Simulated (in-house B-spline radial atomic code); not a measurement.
**Rn²¹⁺: binding energies from hole states**

Aim: the cost of two holes at once in Rn²¹⁺, against the sum of the two single holes.

Method: Dirac-Hartree-Fock, average of configuration, Fermi nucleus, basis-set limit. Code: in-house B-spline radial atomic code version 1.

## 1. The atom as given

- element: radon (Z = 86)
- charge: +21
- electrons: 65
- configuration: [Kr] 4d10 4f14 5s2 5p3
- Hamiltonian: Dirac-Coulomb
- nucleus: Fermi, rms radius 5.691 fm

Outer shells as boxes (Hund's rule):

[Kr] 4d10 4f14 5s2 5p3
```
[Kr] core
4d [↑↓][↑↓][↑↓][↑↓][↑↓]
4f [↑↓][↑↓][↑↓][↑↓][↑↓][↑↓][↑↓]
5s [↑↓]
5p [↑ ][↑ ][↑ ]
```

The boxes draw the filling by Hund's rule, which heavy ions in jj coupling don't follow; these runs average over all states of the configuration.

Settings of the run:

```ini
Z = 86
electrons = 65.0
configuration = [Kr] 4d10 4f14 5s2 5p3
hamiltonian = dirac
method = hf
spin_polarised = False
nucleus = fermi
rms_radius = 5.6915
mass_number = 222
atomic_mass = 222.017576017
speed_of_light = 137.035999084
```

This reference run was done before. Its total energy is -23436.003578 hartree, and its levels are (the highest eight at most):

| orbital | occupation | energy (eV) | <r> (bohr) |
| --- | --- | --- | --- |
| 4p3/2 | 4 | -1297.01 | 0.3878 |
| 4d3/2 | 4 | -1063.38 | 0.3873 |
| 4d5/2 | 6 | -1032.66 | 0.3976 |
| 4f5/2 | 6 | -727.62 | 0.3911 |
| 4f7/2 | 8 | -720.16 | 0.3963 |
| 5s1/2 | 2 | -658.45 | 0.7207 |
| 5p1/2 | 1 | -602.51 | 0.7435 |
| 5p3/2 | 2 | -559.92 | 0.7976 |

Single holes known from earlier runs (ΔSCF): 1s 99502.4 eV, 2p1/2 17930.3 eV, 3s 5009.21 eV, 3p1/2 4683.31 eV, 3p3/2 4054.62 eV, 3d5/2 3401.61 eV, 5p 573.63 eV.

## 2. The 2p1/2 and 3d5/2 holes

In configurations, a minus sign after the shell means j = l − 1/2 and a plus sign j = l + 1/2; the count of electrons follows.

Changes to the settings of step 1:

```diff
@@ -1,4 +1,4 @@
 Z = 86
-electrons = 65.0
-configuration = [Kr] 4d10 4f14 5s2 5p3
+electrons = 63.0
+configuration = 1s2 2s2 2p-1 2p+4 3s2 3p6 3d-4 3d+5 4s2 4p6 4d10 4f14 5s2 5p3
 hamiltonian = dirac
```

The program writes no log. Results of the run, from its result record (rounded, main fields):

```text
status: converged
scf [iteration, energy, orbital gradient]:
  - [1, -22422.3853476, 6.19]
  - [2, -22593.9842398, 4.09]
  - [3, -22642.0082704, 0.899]
  - [4, -22646.4524436, 0.246]
  - [5, -22646.7364196, 0.218]
  - [6, -22646.8201744, 0.0531]
  - [7, -22646.8204077, 0.0196]
  - [8, -22646.8204208, 0.0093]
  - [9, -22646.8204231, 0.000237]
  - [10, -22646.8204231, 0.000129]
  - [11, -22646.8204231, 3.46e-05]
  - [12, -22646.8204231, 8.87e-06]
  - [13, -22646.8204231, 2.53e-07]
energy [hartree]: {"total": -22646.8204231, "kinetic": 26716.3212458, "nuclear": -56179.5581788, "coulomb": 7178.11661395, "exact_exchange": -361.700104049}
breit [hartree]: {"gaunt": 29.45468, "retardation": -3.112799, "frequency_dependence": -0.7208063}
qed [hartree]: {"self_energy": 25.39848, "uehling": -5.730811, "wichmann_kroll": 0.2806371}
recoil [hartree]: 0.03549058
total_with_corrections [hartree]: -22601.2155503
orbitals [hartree, bohr; first row names the columns]:
  - ["name", "occ", "eps", "<r>"]
  - ["1s1/2", 2.0, -3684.9577, 0.015032]
  - ["2s1/2", 2.0, -703.29734, 0.062202]
  - ["2p1/2", 1.0, -679.28539, 0.051773]
  - ["2p3/2", 4.0, -576.64105, 0.060044]
  - ["3s1/2", 2.0, -193.766, 0.16039]
  - ["3p1/2", 2.0, -182.20011, 0.151]
  - ["3p3/2", 4.0, -158.38245, 0.16759]
  - ["3d3/2", 4.0, -140.16098, 0.14475]
  - ["3d5/2", 5.0, -135.22244, 0.15041]
  - ["4s1/2", 2.0, -63.887241, 0.34816]
  - ["4p1/2", 2.0, -58.595797, 0.34747]
  - ["4p3/2", 4.0, -52.367738, 0.37853]
  - ["4d3/2", 4.0, -43.7875, 0.37487]
  - ["4d5/2", 6.0, -42.567884, 0.38392]
  - ["4f5/2", 6.0, -31.18391, 0.37139]
  - ["4f7/2", 8.0, -30.810923, 0.37699]
  - ["5s1/2", 2.0, -27.196981, 0.69651]
  - ["5p1/2", 1.0, -26.096496, 0.71375]
  - ["5p3/2", 2.0, -23.375171, 0.7654]
sum_r [bohr^k]: {"-1": 653.3372, "1": 18.66084, "2": 8.606751}
energy_minus_base [hartree]: 789.183155
energy_minus_base_with_corrections [hartree]: 786.184792
```

Run time: 1.1 s. Hardware: 1 thread, shared host.

energy_minus_base is the energy less that of the reference run.

## 3. The 3s and 3p3/2 holes

Changes to the settings of step 2:

```diff
@@ -2,3 +2,3 @@
 electrons = 63.0
-configuration = 1s2 2s2 2p-1 2p+4 3s2 3p6 3d-4 3d+5 4s2 4p6 4d10 4f14 5s2 5p3
+configuration = 1s2 2s2 2p6 3s1 3p-2 3p+3 3d10 4s2 4p6 4d10 4f14 5s2 5p3
 hamiltonian = dirac
```

Results of the run:

```text
status: converged
scf [iteration, energy, orbital gradient]:
  - [1, -22881.7560911, 5.51]
  - [2, -23050.0458922, 3.52]
  - [3, -23095.0905886, 1.01]
  - [4, -23099.3489511, 0.251]
  - [5, -23099.6268731, 0.136]
  - [6, -23099.7070346, 0.00426]
  - [7, -23099.7071274, 0.000356]
  - [8, -23099.7071276, 3.78e-05]
  - [9, -23099.7071276, 9.5e-07]
  - [10, -23099.7071276, 2.65e-08]
energy [hartree]: {"total": -23099.7071276, "kinetic": 27358.4475947, "nuclear": -57389.0478379, "coulomb": 7304.54719362, "exact_exchange": -373.65407804}
breit [hartree]: {"gaunt": 32.0067, "retardation": -3.364275, "frequency_dependence": -0.6916155}
qed [hartree]: {"self_energy": 25.08603, "uehling": -5.682069, "wichmann_kroll": 0.2788461}
recoil [hartree]: 0.03353315
total_with_corrections [hartree]: -23052.039973
orbitals [hartree, bohr; first row names the columns]:
  - ["name", "occ", "eps", "<r>"]
  - ["1s1/2", 2.0, -3671.2512, 0.015041]
  - ["2s1/2", 2.0, -696.71778, 0.062463]
  - ["2p1/2", 2.0, -670.92003, 0.051018]
  - ["2p3/2", 4.0, -569.1894, 0.060429]
  - ["3s1/2", 1.0, -192.02619, 0.16182]
  - ["3p1/2", 2.0, -180.06821, 0.15213]
  - ["3p3/2", 3.0, -156.57004, 0.16941]
  - ["3d3/2", 4.0, -138.29934, 0.14609]
  - ["3d5/2", 6.0, -133.19556, 0.15106]
  - ["4s1/2", 2.0, -63.499978, 0.34951]
  - ["4p1/2", 2.0, -58.309179, 0.34894]
  - ["4p3/2", 4.0, -52.02959, 0.38008]
  - ["4d3/2", 4.0, -43.552785, 0.37694]
  - ["4d5/2", 6.0, -42.339715, 0.38682]
  - ["4f5/2", 6.0, -31.215019, 0.37216]
  - ["4f7/2", 8.0, -30.87441, 0.37729]
  - ["5s1/2", 2.0, -27.096126, 0.69893]
  - ["5p1/2", 1.0, -25.007335, 0.71738]
  - ["5p3/2", 2.0, -23.28195, 0.76849]
sum_r [bohr^k]: {"-1": 667.4, "1": 18.61313, "2": 8.639367}
energy_minus_base [hartree]: 336.29645
energy_minus_base_with_corrections [hartree]: 335.36037
```

Wall time 0.9 s (1 thread, shared host).

## 4. The 1s and 5p holes

Changes to the settings of step 3:

```diff
@@ -2,3 +2,3 @@
 electrons = 63.0
-configuration = 1s2 2s2 2p6 3s1 3p-2 3p+3 3d10 4s2 4p6 4d10 4f14 5s2 5p3
+configuration = 1s1 2s2 2p6 3s2 3p6 3d10 4s2 4p6 4d10 4f14 5s2 5p2
 hamiltonian = dirac
```

Results of the run:

```text
status: converged
scf [iteration, energy, orbital gradient]:
  - [1, -19554.1800616, 5.12]
  - [2, -19707.8997422, 2.86]
  - [3, -19752.469152, 0.829]
  - [4, -19756.4695762, 0.214]
  - [5, -19756.7082602, 0.107]
  - [6, -19756.7836372, 0.00356]
  - [7, -19756.7837006, 0.00034]
  - [8, -19756.7837008, 2.34e-05]
  - [9, -19756.7837008, 7.96e-07]
energy [hartree]: {"total": -19756.7837008, "kinetic": 23054.8436622, "nuclear": -49659.5322663, "coulomb": 7175.59971646, "exact_exchange": -327.694813109}
breit [hartree]: {"gaunt": 17.28933, "retardation": -2.310453, "frequency_dependence": -0.3934881}
qed [hartree]: {"self_energy": 15.87629, "uehling": -3.465246, "wichmann_kroll": 0.1698889}
recoil [hartree]: 0.03061213
total_with_corrections [hartree]: -19729.5867593
orbitals [hartree, bohr; first row names the columns]:
  - ["name", "occ", "eps", "<r>"]
  - ["1s1/2", 1.0, -3718.6939, 0.015014]
  - ["2s1/2", 2.0, -704.4047, 0.061905]
  - ["2p1/2", 2.0, -682.32727, 0.050364]
  - ["2p3/2", 4.0, -576.80304, 0.059768]
  - ["3s1/2", 2.0, -192.14946, 0.16039]
  - ["3p1/2", 2.0, -181.05734, 0.15082]
  - ["3p3/2", 4.0, -156.7957, 0.16771]
  - ["3d3/2", 4.0, -137.62894, 0.14517]
  - ["3d5/2", 6.0, -132.52856, 0.1503]
  - ["4s1/2", 2.0, -63.019352, 0.34985]
  - ["4p1/2", 2.0, -57.852682, 0.34876]
  - ["4p3/2", 4.0, -51.568499, 0.38099]
  - ["4d3/2", 4.0, -42.854145, 0.37903]
  - ["4d5/2", 6.0, -41.644874, 0.38923]
  - ["4f5/2", 6.0, -30.164502, 0.38018]
  - ["4f7/2", 8.0, -29.865988, 0.38519]
  - ["5s1/2", 2.0, -26.812779, 0.70163]
  - ["5p1/2", 0.66667, -24.829522, 0.72009]
  - ["5p3/2", 1.3333, -23.120894, 0.772]
sum_r [bohr^k]: {"-1": 577.4888, "1": 18.30235, "2": 8.208785}
energy_minus_base [hartree]: 3679.21988
energy_minus_base_with_corrections [hartree]: 3657.81358
```

Wall time 0.83 s (1 thread, shared host).

## 5. The 2p1/2 and 3p1/2 holes

Changes to the settings of step 4:

```diff
@@ -2,3 +2,3 @@
 electrons = 63.0
-configuration = 1s1 2s2 2p6 3s2 3p6 3d10 4s2 4p6 4d10 4f14 5s2 5p2
+configuration = 1s2 2s2 2p-1 2p+4 3s2 3p-1 3p+4 3d10 4s2 4p6 4d10 4f14 5s2 5p3
 hamiltonian = dirac
```

Results of the run:

```text
status: converged
scf [iteration, energy, orbital gradient]:
  - [1, -22375.2037309, 62.1]
  - [2, -22572.1574145, 19.7]
  - [3, -22595.472999, 7.93]
  - [4, -22599.9284431, 4.86]
  - [5, -22600.1463886, 0.616]
  - [6, -22600.1846154, 0.384]
  - [7, -22600.214525, 0.0786]
  - [8, -22600.2151814, 0.0153]
  - [9, -22600.2152818, 0.0121]
  - [10, -22600.2153233, 0.00467]
  - [11, -22600.2153251, 0.000593]
  - [12, -22600.2153252, 0.000113]
  - [13, -22600.2153252, 5.07e-05]
  - [14, -22600.2153252, 5.15e-06]
  - [15, -22600.2153252, 1.98e-06]
  - [16, -22600.2153252, 8.42e-07]
energy [hartree]: {"total": -22600.2153252, "kinetic": 26593.5201143, "nuclear": -56008.4041938, "coulomb": 7174.45620373, "exact_exchange": -359.787449482}
breit [hartree]: {"gaunt": 29.0441, "retardation": -3.085217, "frequency_dependence": -0.7301898}
qed [hartree]: {"self_energy": 25.33949, "uehling": -5.719347, "wichmann_kroll": 0.2799603}
recoil [hartree]: 0.03544499
total_with_corrections [hartree]: -22555.0510837
orbitals [hartree, bohr; first row names the columns]:
  - ["name", "occ", "eps", "<r>"]
  - ["1s1/2", 2.0, -3686.3552, 0.015029]
  - ["2s1/2", 2.0, -703.4237, 0.06218]
  - ["2p1/2", 1.0, -637.17651, 0.049789]
  - ["2p3/2", 4.0, -576.92133, 0.060031]
  - ["3s1/2", 2.0, -193.41254, 0.16045]
  - ["3p1/2", 1.0, -224.3893, 0.15501]
  - ["3p3/2", 4.0, -158.47246, 0.16756]
  - ["3d3/2", 4.0, -139.63971, 0.1448]
  - ["3d5/2", 6.0, -135.15818, 0.14964]
  - ["4s1/2", 2.0, -63.86694, 0.3482]
  - ["4p1/2", 2.0, -58.48814, 0.34758]
  - ["4p3/2", 4.0, -52.374621, 0.37848]
  - ["4d3/2", 4.0, -43.754215, 0.3751]
  - ["4d5/2", 6.0, -42.589557, 0.38449]
  - ["4f5/2", 6.0, -31.137182, 0.37204]
  - ["4f7/2", 8.0, -30.859667, 0.37633]
  - ["5s1/2", 2.0, -27.192198, 0.6966]
  - ["5p1/2", 1.0, -26.913217, 0.71168]
  - ["5p3/2", 2.0, -23.376931, 0.76535]
sum_r [bohr^k]: {"-1": 651.347, "1": 18.65883, "2": 8.605532}
energy_minus_base [hartree]: 835.788253
energy_minus_base_with_corrections [hartree]: 832.349259
```

Run time: 1.3 s. Hardware: 1 thread, shared host.

## 6. The 1s and 1s holes

Changes to the settings of step 5:

```diff
@@ -2,3 +2,3 @@
 electrons = 63.0
-configuration = 1s2 2s2 2p-1 2p+4 3s2 3p-1 3p+4 3d10 4s2 4p6 4d10 4f14 5s2 5p3
+configuration = 2s2 2p6 3s2 3p6 3d10 4s2 4p6 4d10 4f14 5s2 5p3
 hamiltonian = dirac
```

Results of the run:

```text
status: converged
scf [iteration, energy, orbital gradient]:
  - [1, -15829.0571123, 5.56]
  - [2, -16008.5573186, 3.09]
  - [3, -16060.1386149, 0.91]
  - [4, -16064.8720764, 0.236]
  - [5, -16065.1614747, 0.118]
  - [6, -16065.2509253, 0.00422]
  - [7, -16065.2510109, 0.000364]
  - [8, -16065.2510114, 2.88e-05]
  - [9, -16065.2510114, 1.11e-06]
  - [10, -16065.2510114, 2.62e-08]
energy [hartree]: {"total": -16065.2510114, "kinetic": 18301.3476085, "nuclear": -40977.8630838, "coulomb": 6937.08258882, "exact_exchange": -325.818124938}
breit [hartree]: {"gaunt": 11.01003, "retardation": -1.092958, "frequency_dependence": -0.04632455}
qed [hartree]: {"self_energy": 6.107919, "uehling": -1.127506, "wichmann_kroll": 0.05527448}
recoil [hartree]: 0.02739463
total_with_corrections [hartree]: -16050.3171793
orbitals [hartree, bohr; first row names the columns]:
  - ["name", "occ", "eps", "<r>"]
  - ["2s1/2", 2.0, -718.76374, 0.061382]
  - ["2p1/2", 2.0, -701.19131, 0.049662]
  - ["2p3/2", 4.0, -591.30937, 0.05909]
  - ["3s1/2", 2.0, -196.69604, 0.15867]
  - ["3p1/2", 2.0, -186.46684, 0.1486]
  - ["3p3/2", 4.0, -161.13332, 0.16551]
  - ["3d3/2", 4.0, -141.87233, 0.14299]
  - ["3d5/2", 6.0, -136.48658, 0.14817]
  - ["4s1/2", 2.0, -64.520935, 0.34529]
  - ["4p1/2", 2.0, -59.523588, 0.34292]
  - ["4p3/2", 4.0, -52.924462, 0.37508]
  - ["4d3/2", 4.0, -44.066271, 0.37227]
  - ["4d5/2", 6.0, -42.778954, 0.38248]
  - ["4f5/2", 6.0, -31.020203, 0.37225]
  - ["4f7/2", 8.0, -30.698212, 0.37725]
  - ["5s1/2", 2.0, -27.37243, 0.69211]
  - ["5p1/2", 1.0, -25.332168, 0.70811]
  - ["5p3/2", 2.0, -23.530738, 0.76022]
sum_r [bohr^k]: {"-1": 476.5039, "1": 18.72088, "2": 8.545918}
energy_minus_base [hartree]: 7370.75257
energy_minus_base_with_corrections [hartree]: 7337.08316
```

It took 0.84 s on 1 thread, shared host.

## 7. Results

| two holes | ΔSCF (eV) | less the two single holes (eV) |
| --- | --- | --- |
| 2p1/2 and 3d5/2 | 21474.8 | 142.81 |
| 3s and 3p3/2 | 9151.09 | 87.26 |
| 1s and 5p | 100116.7 | 40.66 |
| 2p1/2 and 3p1/2 | 22743.0 | 129.30 |
| 1s and 1s | 200568.4 | 1563.61 |

What this shows: Two holes cost more than the sum of each, because the second electron leaves a more charged ion. The excess runs from 40.7 eV (1s and 5p) to 1563.6 eV (1s and 1s); it tends to be largest where both holes are compact. Two partly filled shells share a symmetry and can mix in the average, which may lower the energy, in these hole states: 2p1/2 and 3d5/2; 3s and 3p3/2; 2p1/2 and 3p1/2; 2p1/2; 3p1/2; 3p3/2. Values are for the free ion, measured from the vacuum level.
